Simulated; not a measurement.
# SiGeH₄ (triplet): one geometry, many settings at distance Ge1–H5 along a hydrogen transfer = 1.534 Å, part 2 of 2

Gaussian basis; the settings change from run to run. The steps go on from the part before.

## Step 7: BCCD on UHF/STO-3G

Contents of in.yaml:

```yaml
crystal:
  periodic: [false, false, false]
  atoms:
    - {symbol: Ge, position_ang: [-0.915028, 0.000000, 0.000000]}
    - {symbol: H, position_ang: [-1.426478, 1.446599, 0.000000]}
    - {symbol: H, position_ang: [-1.426478, -0.723300, 1.252792]}
    - {symbol: H, position_ang: [-1.426478, -0.723299, -1.252792]}
    - {symbol: H, position_ang: [0.619322, 0.000000, 0.000000]}
    - {symbol: Si, position_ang: [2.497972, 0.000000, 0.000000]}
basis:
  gaussian: {orbitals: STO-3G, point_charges: [{charge: 0.50, position_ang: [6.070, 0.176, 0.869]}]}
magnetization: {spin_polarized: true, initial_magnetization: 2}
correlation: {method: bccd, electrons: valence}
accuracy: high
scf: {lower_state_search: light}
```

Command:

```sh
dft run in.yaml --threads 1 --pin off --events-out ev --progress --plain --max-ram 2393MiB
```

What it wrote:

```text
Functional definition: HF
  name "HF"
  cite "Fock, Z. Phys. 61, 126 (1930) doi:10.1007/BF01340294"
  parent pbe
  exchange = exact_x
  correlation = 0
462 factors; integrals over basis functions are off by at most 4.1e-9 eV
mean field evaluation 1: about -63661.4580 eV, gradient 6.3e0 eV
mean field evaluation 2: about -63661.4702 eV, gradient 6.3e0 eV
mean field evaluation 4: about -63661.9714 eV, gradient 3.3e-1 eV
mean field evaluation 8: about -63661.9735 eV, gradient 6.3e-6 eV
mean field evaluation 16: about -63661.9571 eV, gradient 3.3e-1 eV
mean field evaluation 32: about -63661.3988 eV, gradient 1.6e-2 eV
mean field evaluation 64: about -63661.3912 eV, gradient 1.0e-2 eV
mean field evaluation 96: about -63661.3912 eV, gradient 1.2e-2 eV
mean field -63661.97345128 eV, -2339.5343726991 hartree, gradient 2.8e-8 eV, S^2 2.002672; 11 other end points of the search recorded, 0 dependent functions left out
determinant -63661.97345128 eV, -2339.5343726991 hartree, with singles and doubles -63664.14821036 eV, -2339.6142936213 hartree
determinant -63661.39876549 eV, -2339.5132533859 hartree, with singles and doubles -63663.63749492 eV, -2339.5955251751 hartree
determinant -63661.39873305 eV, -2339.5132521937 hartree, with singles and doubles -63663.63746352 eV, -2339.5955240209 hartree
determinant -63661.39116880 eV, -2339.5129742125 hartree, with singles and doubles -63663.63007774 eV, -2339.5952525985 hartree
determinant -63661.97345128 eV, -2339.5343726991 hartree, with singles and doubles -63664.14838814 eV, -2339.6143001546 hartree
determinant -63661.39876549 eV, -2339.5132533859 hartree, with singles and doubles -63663.63748394 eV, -2339.5955247713 hartree
determinant -63661.39873305 eV, -2339.5132521937 hartree, with singles and doubles -63663.63747265 eV, -2339.5955243564 hartree
determinant -63661.39116880 eV, -2339.5129742125 hartree, with singles and doubles -63663.63008376 eV, -2339.5952528197 hartree
14 core orbitals not correlated: weight in the atoms' cores, before any rotation towards them, 1.000 or more for the frozen orbitals, at most 0.000 for the correlated occupied ones
reference -63661.97345128 eV, -2339.5343726991 hartree; 12, 10 occupied and 5, 7 virtual orbitals, 462 factors
second order -1.44685723 eV of doubles, -0.00000000 eV of singles
cycle   1  -2.17520241 eV  change   -2.7e-4 eV  update   1.7e-3
cycle   2  -2.17501474 eV  change    1.9e-4 eV  update   3.7e-4
cycle   3  -2.17484173 eV  change    1.7e-4 eV  update   1.6e-4
cycle   4  -2.17481054 eV  change    3.1e-5 eV  update   7.6e-5
cycle   5  -2.17482190 eV  change   -1.1e-5 eV  update   3.9e-5
cycle   6  -2.17483658 eV  change   -1.5e-5 eV  update   2.5e-5
cycle   7  -2.17484995 eV  change   -1.3e-5 eV  update   1.6e-5
cycle   8  -2.17484881 eV  change    1.1e-6 eV  update   7.3e-6
cycle   9  -2.17484459 eV  change    4.2e-6 eV  update   3.1e-6
cycle  10  -2.17484345 eV  change    1.1e-6 eV  update   1.3e-6
cycle  11  -2.17484336 eV  change    8.7e-8 eV  update   7.1e-7
cycle  12  -2.17484355 eV  change   -1.9e-7 eV  update   4.8e-7
cycle  13  -2.17484367 eV  change   -1.3e-7 eV  update   4.0e-7
cycle  14  -2.17484371 eV  change   -3.4e-8 eV  update   3.6e-7
cycle  15  -2.17484309 eV  change    6.2e-7 eV  update   3.2e-7
cycle  16  -2.17484292 eV  change    1.7e-7 eV  update   2.9e-7
cycle  17  -2.17484257 eV  change    3.5e-7 eV  update   2.5e-7
cycle  18  -2.17484268 eV  change   -1.0e-7 eV  update   1.3e-7
cycle  19  -2.17484276 eV  change   -8.4e-8 eV  update   5.1e-8
cycle  20  -2.17484278 eV  change   -2.3e-8 eV  update   2.3e-8
cycle  21  -2.17484278 eV  change    6.1e-9 eV  update   1.0e-8
cycle  22  -2.17484278 eV  change    1.0e-9 eV  update   5.6e-9
cycle  23  -2.17484278 eV  change  -7.3e-10 eV  update   3.5e-9
cycle  24  -2.17484278 eV  change   -1.1e-9 eV  update   2.3e-9
Total energy: -63664.14829406 eV, -2339.6142966971 hartree
```

It took 0.99 s on 1 thread of AMD EPYC 9R05, shared host.

From the report: ⟨S²⟩ of the determinant 2.003 (pure triplet: 2.00); correlation -2.1748 eV; largest double amplitude 0.08.

## Step 8: BCCD(T) on ROHF/6-31G

Changes to in.yaml since step 7:

```diff
@@ -10,6 +10,5 @@
 basis:
-  gaussian: {orbitals: STO-3G, point_charges: [{charge: 0.50, position_ang: [6.070, 0.176, 0.869]}]}
-magnetization: {spin_polarized: true, initial_magnetization: 2}
-correlation: {method: bccd, electrons: valence}
-accuracy: high
-scf: {lower_state_search: light}
+  gaussian: {orbitals: 6-31G, point_charges: [{charge: -1.00, position_ang: [5.826, 0.734, -0.744]}]}
+magnetization: {spin_polarized: false, initial_magnetization: 2}
+hamiltonian: {pseudopotentials: {relativity: scalar}}
+correlation: {method: bccd_t, electrons: valence, diis_vectors: 2}
```

The command is unchanged.

What it wrote:

```text
Functional definition: HF
  name "HF"
  cite "Fock, Z. Phys. 61, 126 (1930) doi:10.1007/BF01340294"
  parent pbe
  exchange = exact_x
  correlation = 0
524 factors; integrals over basis functions are off by at most 4.2e-4 eV
mean field evaluation 1: about -64872.6215 eV, gradient 1.1e1 eV
mean field evaluation 2: about -64872.6548 eV, gradient 1.1e1 eV
mean field evaluation 4: about -64873.5656 eV, gradient 9.4e-1 eV
mean field evaluation 8: about -64873.5765 eV, gradient 2.8e-1 eV
mean field evaluation 16: about -64873.4645 eV, gradient 3.1e0 eV
mean field evaluation 32: about -64873.4701 eV, gradient 9.3e-1 eV
mean field evaluation 64: about -64872.2622 eV, gradient 9.7e-1 eV
mean field evaluation 96: about -64868.4699 eV, gradient 8.0e-3 eV
mean field evaluation 128: about -64868.4433 eV, gradient 3.9e-3 eV
mean field evaluation 160: about -64872.3143 eV, gradient 9.5e-4 eV
mean field -64873.57770273 eV, -2384.0600076852 hartree, gradient 1.9e-6 eV, S^2 2.000000; 7 other end points of the search recorded, 0 dependent functions left out
mean field evaluation 192: about -64873.6206 eV, gradient 6.9e-2 eV
determinant -64873.57770273 eV, -2384.0600076852 hartree, with singles and doubles -64880.65379531 eV, -2384.3200492909 hartree
determinant -64872.31428274 eV, -2384.0135778566 hartree, with singles and doubles -64879.51129267 eV, -2384.2780630935 hartree
determinant -64872.28666639 eV, -2384.0125629747 hartree, with singles and doubles -64879.48518577 eV, -2384.2771036826 hartree
14 core orbitals not correlated: weight in the atoms' cores, before any rotation towards them, 1.000 or more for the frozen orbitals, at most 0.000 for the correlated occupied ones
reference -64873.57770273 eV, -2384.0600076852 hartree; 12, 10 occupied and 24, 26 virtual orbitals, 524 factors
second order -6.54310549 eV of doubles, -0.02772237 eV of singles
cycle   1  -7.07029067 eV  change    5.8e-3 eV  update   4.3e-3
cycle   2  -7.06708892 eV  change    3.2e-3 eV  update   1.2e-3
cycle   3  -7.06741085 eV  change   -3.2e-4 eV  update   7.5e-4
cycle   4  -7.06681815 eV  change    5.9e-4 eV  update   4.5e-4
cycle   5  -7.06707580 eV  change   -2.6e-4 eV  update   2.8e-4
cycle   6  -7.06700890 eV  change    6.7e-5 eV  update   2.1e-4
cycle   7  -7.06720417 eV  change   -2.0e-4 eV  update   1.4e-4
cycle   8  -7.06709011 eV  change    1.1e-4 eV  update   8.4e-5
cycle   9  -7.06712773 eV  change   -3.8e-5 eV  update   5.1e-5
cycle  10  -7.06709023 eV  change    3.8e-5 eV  update   3.2e-5
cycle  11  -7.06710911 eV  change   -1.9e-5 eV  update   2.2e-5
perturbative correction -0.09905945 eV, -0.0036403675 hartree
Total energy: -64880.74387129 eV, -2384.3233595222 hartree
Relativity: scalar
```

Run time: 2.1 s. Hardware: 1 thread of AMD EPYC 9R05, shared host.

From the report: correlation -7.1662 eV; largest double amplitude 0.06.

## Step 9: CCSD(T) on ROHF/def2-SVP

Changes to in.yaml since step 8:

```diff
@@ -10,5 +10,5 @@
 basis:
-  gaussian: {orbitals: 6-31G, point_charges: [{charge: -1.00, position_ang: [5.826, 0.734, -0.744]}]}
+  gaussian: {orbitals: def2-SVP, point_charges: [{charge: -0.50, position_ang: [7.293, 0.613, -0.505]}]}
 magnetization: {spin_polarized: false, initial_magnetization: 2}
-hamiltonian: {pseudopotentials: {relativity: scalar}}
-correlation: {method: bccd_t, electrons: valence, diis_vectors: 2}
+correlation: {method: ccsd_t, electrons: outside_noble_gas, diis_vectors: 12}
+accuracy: high
```

Launched as before.

What it wrote:

```text
Functional definition: HF
  name "HF"
  cite "Fock, Z. Phys. 61, 126 (1930) doi:10.1007/BF01340294"
  parent pbe
  exchange = exact_x
  correlation = 0
1362 factors; integrals over basis functions are off by at most 4.6e-9 eV
mean field evaluation 1: about -64385.4740 eV, gradient 1.2e1 eV
mean field evaluation 2: about -64385.5000 eV, gradient 1.2e1 eV
mean field evaluation 4: about -64386.4160 eV, gradient 2.0e0 eV
mean field evaluation 8: about -64386.4278 eV, gradient 3.7e-4 eV
mean field evaluation 16: about -64385.4744 eV, gradient 1.2e1 eV
mean field evaluation 32: about -64386.3278 eV, gradient 1.3e0 eV
mean field evaluation 64: about -64385.2965 eV, gradient 1.0e-3 eV
mean field evaluation 96: about -64385.2986 eV, gradient 2.7e-2 eV
mean field evaluation 128: about -64385.2967 eV, gradient 1.4e-3 eV
mean field -64386.42776244 eV, -2366.1575775814 hartree, gradient 5.0e-8 eV, S^2 2.000000; 7 other end points of the search recorded, 0 dependent functions left out
mean field evaluation 160: about -64386.4293 eV, gradient 1.5e0 eV
determinant -64386.42776244 eV, -2366.1575775814 hartree, with singles and doubles -64392.23153398 eV, -2366.3708622518 hartree
determinant -64385.29864015 eV, -2366.1160831025 hartree, with singles and doubles -64391.26138303 eV, -2366.3352098616 hartree
determinant -64385.29647312 eV, -2366.1160034656 hartree, with singles and doubles -64391.25938508 eV, -2366.3351364386 hartree
19 core orbitals not correlated: weight in the atoms' cores, before any rotation towards them, 0.999 or more for the frozen orbitals, at most 0.000 for the correlated occupied ones
reference -64386.42776244 eV, -2366.1575775814 hartree; 7, 5 occupied and 44, 46 virtual orbitals, 1362 factors
second order -4.50572590 eV of doubles, -0.06547936 eV of singles
cycle   1  -5.80361321 eV  change    1.6e-4 eV  update   2.7e-4
cycle   2  -5.80354983 eV  change    6.3e-5 eV  update   1.8e-4
cycle   3  -5.80351423 eV  change    3.6e-5 eV  update   1.1e-4
cycle   4  -5.80355119 eV  change   -3.7e-5 eV  update   4.5e-5
cycle   5  -5.80357050 eV  change   -1.9e-5 eV  update   1.7e-5
cycle   6  -5.80356882 eV  change    1.7e-6 eV  update   9.1e-6
cycle   7  -5.80356161 eV  change    7.2e-6 eV  update   5.2e-6
cycle   8  -5.80355779 eV  change    3.8e-6 eV  update   4.2e-6
cycle   9  -5.80356021 eV  change   -2.4e-6 eV  update   3.0e-6
cycle  10  -5.80356248 eV  change   -2.3e-6 eV  update   1.2e-6
cycle  11  -5.80356175 eV  change    7.3e-7 eV  update   4.2e-7
cycle  12  -5.80356125 eV  change    5.0e-7 eV  update   1.4e-7
cycle  13  -5.80356122 eV  change    3.9e-8 eV  update   5.4e-8
cycle  14  -5.80356123 eV  change   -1.6e-8 eV  update   2.9e-8
cycle  15  -5.80356124 eV  change   -1.1e-8 eV  update   1.9e-8
cycle  16  -5.80356134 eV  change   -9.7e-8 eV  update   9.6e-8
cycle  17  -5.80356137 eV  change   -2.5e-8 eV  update   2.9e-8
cycle  18  -5.80356137 eV  change  -8.6e-10 eV  update   7.3e-9
cycle  19  -5.80356136 eV  change    1.1e-9 eV  update   2.5e-9
cycle  20  -5.80356136 eV  change   3.3e-10 eV  update  8.4e-10
perturbative correction -0.12588406 eV, -0.0046261540 hartree
Total energy: -64392.35720787 eV, -2366.3754806818 hartree
```

It took 7.5 s on 1 thread of AMD EPYC 9R05, shared host; peak memory 0.34 GiB.

From the report: correlation -5.9294 eV; T1 0.018; largest double amplitude 0.07.

## Step 10: All runs side by side

Where basis and cores are those of an earlier UCCSDT(Q)/cc-pVDZ run (-64401.3661 eV), and the state is the same kind, the miss against it is given.

```csv
level,correlated,functions,energy (eV),from UCCSDT(Q) (meV),time
CCSD(T) on ROHF/cc-pVDZ,outside noble gas,65,-64401.3307,35.4,2.8 s
BCCD(T) on ROHF/cc-pVDZ,outside noble gas,65,-64401.3313,34.8,1.1 s
CISD/def2-SVP,outside noble gas,70,-64391.7630,,3.4 s
HF/STO-3G,,31,-63661.9031,,0.21 s
CISD/6-31G*,outside noble gas,62,-64392.0561,,5.5 s
BCCD on UHF/STO-3G (beside a point charge),valence,31,-63664.1483,,0.99 s
"BCCD(T) on ROHF/6-31G (beside a point charge, relativity set)",valence,50,-64880.7439,,2.1 s
CCSD(T) on ROHF/def2-SVP (beside a point charge),outside noble gas,70,-64392.3572,,7.5 s
```

## Step 11: Outcome

What follows sums up all 2 parts.

| quantity | value |
| --- | --- |
| runs | 8 |
| quickest | HF/STO-3G, 0.21 s |
| slowest | CCSD(T) on ROHF/def2-SVP (beside a point charge), 7.5 s |

In words: Total energies in different bases, with other cores or another treatment of relativity can't be set against each other. CCSD(T) on ROHF/def2-SVP (beside a point charge) took 36 times as long as HF/STO-3G; the jobs differ in more than the method. Among the correlated runs with a miss given, it spans +35 to +35 meV.
